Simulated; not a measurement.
# C₂H₁₁NSi₂: a spread of methods and bases, part 2 of 2

Gaussian basis; the settings change from run to run. Earlier steps stand in the parts before.

## (7) PBE0-DH/cc-pVTZ-DK

This run has charge -1, multiplicity 2, atoms shaken by 0.15 Å.

The input, in.yaml:

```yaml
crystal:
  periodic: [false, false, false]
  atoms:
    - {symbol: C, position_ang: [-0.850627, 0.230731, -2.202185]}
    - {symbol: C, position_ang: [-1.157388, 0.636650, -0.721642]}
    - {symbol: Si, position_ang: [0.366174, -0.193594, 0.449490]}
    - {symbol: N, position_ang: [0.713455, -2.006601, 0.161385]}
    - {symbol: Si, position_ang: [0.409341, 0.653825, 2.256862]}
    - {symbol: H, position_ang: [-1.923850, 0.492980, -2.809571]}
    - {symbol: H, position_ang: [-1.027798, -0.903662, -1.786543]}
    - {symbol: H, position_ang: [-0.027514, 0.520217, -2.691007]}
    - {symbol: H, position_ang: [-0.887054, 1.659903, -0.755526]}
    - {symbol: H, position_ang: [-1.863678, 0.178383, -0.037607]}
    - {symbol: H, position_ang: [2.188801, 0.691214, -0.327606]}
    - {symbol: H, position_ang: [1.466479, -2.149769, 0.774460]}
    - {symbol: H, position_ang: [0.808775, -2.031400, -0.617582]}
    - {symbol: H, position_ang: [-0.678111, 0.441465, 3.411179]}
    - {symbol: H, position_ang: [1.529964, -0.040805, 3.235905]}
    - {symbol: H, position_ang: [0.549865, 2.027739, 2.800554]}
basis:
  gaussian: {orbitals: cc-pVTZ-DK}
total_charge: -1
magnetization: {spin_polarized: true, initial_magnetization: 1}
hamiltonian: {xc: {name: PBE0-DH}}
```

On the command line:

```bash
> dft run in.yaml --threads 2 --pin off --events-out ev --progress --plain --max-ram 32768MiB --backend cuda --devices 0, --max-vram 18GiB
```

The log of the run (excerpt; [...] marks lines left out):

```text
Functional definition: PBE0-DH
  name "PBE0-DH"
  cite "Brémond & Adamo, J. Chem. Phys. 135, 024106 (2011) doi:10.1063/1.3604569"
  cite "Perdew, Burke & Ernzerhof, Phys. Rev. Lett. 77, 3865 (1996) doi:10.1103/PhysRevLett.77.3865"
[...]
1748 factors; integrals over basis functions are off by at most 1.0e-3 eV
[...]
mean field -19511.97418285 eV, -717.0518255284 hartree, gradient 6.2e-6 eV, S^2 0.768675; 2 other end points of the search recorded, 0 dependent functions left out
13 core orbitals not correlated: weight in the atoms' cores, before any rotation towards them, 1.000 or more for the frozen orbitals, at most 0.000 for the correlated occupied ones
reference -19511.97420987 eV, -717.0518265215 hartree; 17, 16 occupied and 282, 283 virtual orbitals, 1748 factors
second order -29.34388685 eV of doubles, -0.00000000 eV of singles
Total energy: -19515.64219572 eV, -717.1866225155 hartree
Relativity: scalar
```

It took 9.5 s on 1 × H100 (card shared with other runs) with 2 threads of AMD EPYC 7R13, shared host; peak host memory 1.4 GiB.

⟨S²⟩ 0.769.

## (8) LC-wPBE/def2-SVP

Set apart from the defaults: multiplicity 3, atoms shaken by 0.03 Å.

The input, in.yaml:

```yaml
crystal:
  periodic: [false, false, false]
  atoms:
    - {symbol: C, position_ang: [-0.965076, 0.101661, -2.157701]}
    - {symbol: C, position_ang: [-0.889031, 0.529046, -0.725107]}
    - {symbol: Si, position_ang: [0.562347, 0.037234, 0.202935]}
    - {symbol: N, position_ang: [0.711534, -1.756530, 0.180375]}
    - {symbol: Si, position_ang: [0.584053, 0.620936, 2.464285]}
    - {symbol: H, position_ang: [-1.750054, 0.462739, -2.655170]}
    - {symbol: H, position_ang: [-1.024909, -0.959622, -2.184442]}
    - {symbol: H, position_ang: [-0.113088, 0.430935, -2.749106]}
    - {symbol: H, position_ang: [-0.888529, 1.610274, -0.677821]}
    - {symbol: H, position_ang: [-1.796354, 0.261475, -0.174904]}
    - {symbol: H, position_ang: [1.767289, 0.694026, -0.422918]}
    - {symbol: H, position_ang: [1.307565, -2.177767, 0.836951]}
    - {symbol: H, position_ang: [0.711595, -2.123603, -0.755382]}
    - {symbol: H, position_ang: [-0.685449, 0.243697, 3.100412]}
    - {symbol: H, position_ang: [1.738786, -0.048946, 3.219558]}
    - {symbol: H, position_ang: [0.757613, 2.080773, 2.650835]}
basis:
  gaussian: {orbitals: def2-SVP}
magnetization: {spin_polarized: true, initial_magnetization: 2}
hamiltonian: {xc: {name: LC-wPBE}}
```

On the command line:

```bash
> dft run in.yaml --threads 2 --pin off --events-out ev --progress --plain --max-ram 32768MiB --backend cpu
```

The log of the run (excerpt; [...] marks lines left out):

```text
Functional definition: LC-wPBE
  name "LC-wPBE"
  cite "Vydrov & Scuseria, J. Chem. Phys. 125, 234109 (2006) doi:10.1063/1.2409292"
  cite "Heyd & Scuseria, J. Chem. Phys. 120, 7274 (2004) doi:10.1063/1.1668634"
  cite "Ernzerhof & Perdew, J. Chem. Phys. 109, 3313 (1998) doi:10.1063/1.476928"
  cite "Perdew, Burke & Ernzerhof, Phys. Rev. Lett. 77, 3865 (1996) doi:10.1103/PhysRevLett.77.3865"
  parent pbe
[...]
1518 factors; their error is unknown
556 factors; integrals over basis functions are off by at most 1.4e-5 eV
[...]
mean field -19477.86756017 eV, -715.7984302635 hartree, gradient 1.4e-5 eV, S^2 2.008482; 6 other end points of the search recorded, 0 dependent functions left out
reference -19477.86756018 eV, -715.7984302638 hartree; 30, 28 occupied and 103, 105 virtual orbitals, 1518 factors
Total energy: -19477.86756018 eV, -715.7984302638 hartree
```

Wall time 13 s (2 threads of AMD EPYC 7R13, shared host); peak memory 0.56 GiB.

⟨S²⟩ 2.008.

## (9) r2SCAN0/x2c-TZVPPall

Options: charge +1, multiplicity 2, D3(BJ) with three-body dispersion.

The input, in.yaml:

```yaml
crystal:
  periodic: [false, false, false]
  atoms:
    - {symbol: C, position_ang: [-0.967451, 0.110173, -2.156871]}
    - {symbol: C, position_ang: [-0.911145, 0.573723, -0.703114]}
    - {symbol: Si, position_ang: [0.626838, -0.001227, 0.203548]}
    - {symbol: N, position_ang: [0.705168, -1.727682, 0.143971]}
    - {symbol: Si, position_ang: [0.597908, 0.616394, 2.464307]}
    - {symbol: H, position_ang: [-1.854688, 0.493134, -2.667892]}
    - {symbol: H, position_ang: [-1.004103, -0.980444, -2.226798]}
    - {symbol: H, position_ang: [-0.093150, 0.448851, -2.719688]}
    - {symbol: H, position_ang: [-0.936206, 1.668329, -0.654240]}
    - {symbol: H, position_ang: [-1.790418, 0.218516, -0.155951]}
    - {symbol: H, position_ang: [1.794768, 0.684845, -0.444047]}
    - {symbol: H, position_ang: [1.318985, -2.212175, 0.779255]}
    - {symbol: H, position_ang: [0.702539, -2.190030, -0.752465]}
    - {symbol: H, position_ang: [-0.674992, 0.209012, 3.121950]}
    - {symbol: H, position_ang: [1.720878, -0.026468, 3.205538]}
    - {symbol: H, position_ang: [0.742070, 2.092250, 2.606697]}
basis:
  gaussian: {orbitals: x2c-TZVPPall}
total_charge: 1
magnetization: {spin_polarized: true, initial_magnetization: 1}
hamiltonian: {xc: {name: r2SCAN0}, dispersion: d3bjatm}
```

On the command line:

```bash
> dft run in.yaml --threads 2 --pin off --events-out ev --progress --plain --max-ram 32768MiB --backend cuda --devices 0, --max-vram 18GiB
```

The log of the run (excerpt; [...] marks lines left out):

```text
Functional definition: r2SCAN0
  name "r2SCAN0"
  cite "Bursch, Neugebauer, Ehlert & Grimme, J. Chem. Phys. 156, 134105 (2022) doi:10.1063/5.0086040"
  cite "Furness, Kaplan, Ning, Perdew & Sun, J. Phys. Chem. Lett. 11, 8208 (2020) doi:10.1021/acs.jpclett.0c02405"
  cite "Furness, Kaplan, Ning, Perdew & Sun, J. Phys. Chem. Lett. 11, 9248 (2020) doi:10.1021/acs.jpclett.0c03077"
  parent r2scan
[...]
1768 factors; their error is unknown
[...]
mean field -19522.70143114 eV, -717.4460446321 hartree, gradient 1.4e-5 eV, S^2 0.768476; 4 other end points of the search recorded, 0 dependent functions left out
reference -19522.70144549 eV, -717.4460451594 hartree; 29, 28 occupied and 302, 303 virtual orbitals, 1768 factors
Total energy: -19522.83083597 eV, -717.4508001719 hartree
Relativity: scalar
```

Run time: 11 s. Hardware: 1 × H100 (card shared with other runs) with 2 threads of AMD EPYC 7R13, shared host; peak host memory 0.99 GiB.

⟨S²⟩ 0.768.

## (10) PBE0-DH/6-31G

Set apart from the defaults: atoms shaken by 0.03 Å, the search for lower states set to full.

The input, in.yaml:

```yaml
crystal:
  periodic: [false, false, false]
  atoms:
    - {symbol: C, position_ang: [-1.011495, 0.086818, -2.182020]}
    - {symbol: C, position_ang: [-0.882707, 0.537140, -0.691849]}
    - {symbol: Si, position_ang: [0.647602, 0.010083, 0.243947]}
    - {symbol: N, position_ang: [0.690162, -1.726252, 0.181919]}
    - {symbol: Si, position_ang: [0.600893, 0.620988, 2.474103]}
    - {symbol: H, position_ang: [-1.869699, 0.491510, -2.675102]}
    - {symbol: H, position_ang: [-0.943585, -0.998492, -2.196550]}
    - {symbol: H, position_ang: [-0.115753, 0.439304, -2.747951]}
    - {symbol: H, position_ang: [-0.897041, 1.708529, -0.635205]}
    - {symbol: H, position_ang: [-1.785361, 0.248949, -0.125634]}
    - {symbol: H, position_ang: [1.813192, 0.690886, -0.412425]}
    - {symbol: H, position_ang: [1.330082, -2.234687, 0.781798]}
    - {symbol: H, position_ang: [0.627017, -2.191256, -0.738711]}
    - {symbol: H, position_ang: [-0.704322, 0.229525, 3.136587]}
    - {symbol: H, position_ang: [1.686375, -0.020647, 3.234412]}
    - {symbol: H, position_ang: [0.718677, 2.118125, 2.595662]}
basis:
  gaussian: {orbitals: 6-31G}
hamiltonian: {xc: {name: PBE0-DH}}
scf: {lower_state_search: full}
output: {forces: true}
```

On the command line:

```bash
> dft run in.yaml --threads 2 --pin off --events-out ev --progress --plain --max-ram 32768MiB --backend cpu
```

The log of the run (excerpt; [...] marks lines left out):

```text
Functional definition: PBE0-DH
  name "PBE0-DH"
  cite "Brémond & Adamo, J. Chem. Phys. 135, 024106 (2011) doi:10.1063/1.3604569"
  cite "Perdew, Burke & Ernzerhof, Phys. Rev. Lett. 77, 3865 (1996) doi:10.1103/PhysRevLett.77.3865"
[...]
1018 factors; integrals over basis functions are off by at most 2.0e-4 eV
[...]
mean field -19479.72784617 eV, -715.8667945129 hartree, gradient 4.8e-6 eV, S^2 0.000000; 0 other end points of the search recorded, 0 dependent functions left out
13 core orbitals not correlated: weight in the atoms' cores, before any rotation towards them, 1.000 or more for the frozen orbitals, at most 0.000 for the correlated occupied ones
reference -19479.72786487 eV, -715.8667952002 hartree; 16, 16 occupied and 46, 46 virtual orbitals, 1018 factors
second order -13.97455056 eV of doubles, -0.00000000 eV of singles
[...]
Atom 6 at    -0.943585    -0.998492    -2.196550 Å, force    -0.570349    -0.174263    -0.344787 eV/Å
Atom 7 at    -0.115753     0.439304    -2.747951 Å, force    -0.569425    -0.108433     0.314134 eV/Å
Atom 8 at    -0.897041     1.708529    -0.635205 Å, force     0.021073    -1.923930    -0.241128 eV/Å
Atom 9 at    -1.785361     0.248949    -0.125634 Å, force     0.297939    -0.129342    -0.180147 eV/Å
Atom 10 at     1.813192     0.690886    -0.412425 Å, force     0.253512     0.092762    -0.104454 eV/Å
Atom 11 at     1.330082    -2.234687     0.781798 Å, force    -0.374060     0.016743    -0.007920 eV/Å
Atom 12 at     0.627017    -2.191256    -0.738711 Å, force    -0.168698     0.415519     0.985844 eV/Å
Atom 13 at    -0.704322     0.229525     3.136587 Å, force     0.190864     0.032728    -0.144357 eV/Å
Atom 14 at     1.686375    -0.020647     3.234412 Å, force     0.446874    -0.188681     0.272832 eV/Å
Atom 15 at     0.718677     2.118125     2.595662 Å, force     0.066141    -0.081406     0.038360 eV/Å
Dipole moment:     0.107691    -0.137303    -0.226795 e Å
```

Wall time 4.4 s (2 threads of AMD EPYC 7R13, shared host).

Largest force 3.019 eV/Å, dipole 1.37 D.

## (11) All runs side by side

| level | charge | multiplicity | geometry | functions | energy (eV) | time |
| --- | --- | --- | --- | --- | --- | --- |
| wB97X/def2-TZVP | 0 | 1 | relaxed | 233 | -19500.416 | 12 s |
| r2SCANh/aug-pcseg-2 | 0 | 1 | relaxed | 491 | -19498.009 | 8 s |
| MP2/cc-pVTZ | 0 | 1 | relaxed | 312 | -19466.692 | 5.5 s |
| wB97X-V/def2-mTZVP | -1 | 2 | relaxed | 134 | -19494.986 | 2.9 min |
| r2SCAN/def2-mTZVP | -1 | 2 | shaken | 134 | -19494.520 | 17 s |
| PBE0-DH/cc-pVTZ-DK | -1 | 2 | shaken | 312 | -19515.642 | 9.5 s |
| LC-wPBE/def2-SVP | 0 | 3 | shaken | 133 | -19477.868 | 13 s |
| r2SCAN0/x2c-TZVPPall | 1 | 2 | relaxed | 331 | -19522.831 | 11 s |
| PBE0-DH/6-31G | 0 | 1 | shaken | 75 | -19481.475 | 4.4 s |

## (12) Outcome

This closing draws on all 2 parts.

```
                                         quantity                        value
                                             runs                            9
                                         quickest         PBE0-DH/6-31G, 4.4 s
                                          slowest  wB97X-V/def2-mTZVP, 2.9 min
spread of total energies, same state and geometry                      33.7 eV
```

**Reading.** Run time spans a factor of 39, from PBE0-DH/6-31G to wB97X-V/def2-mTZVP. The jobs differ in tasks and options as well as level. 
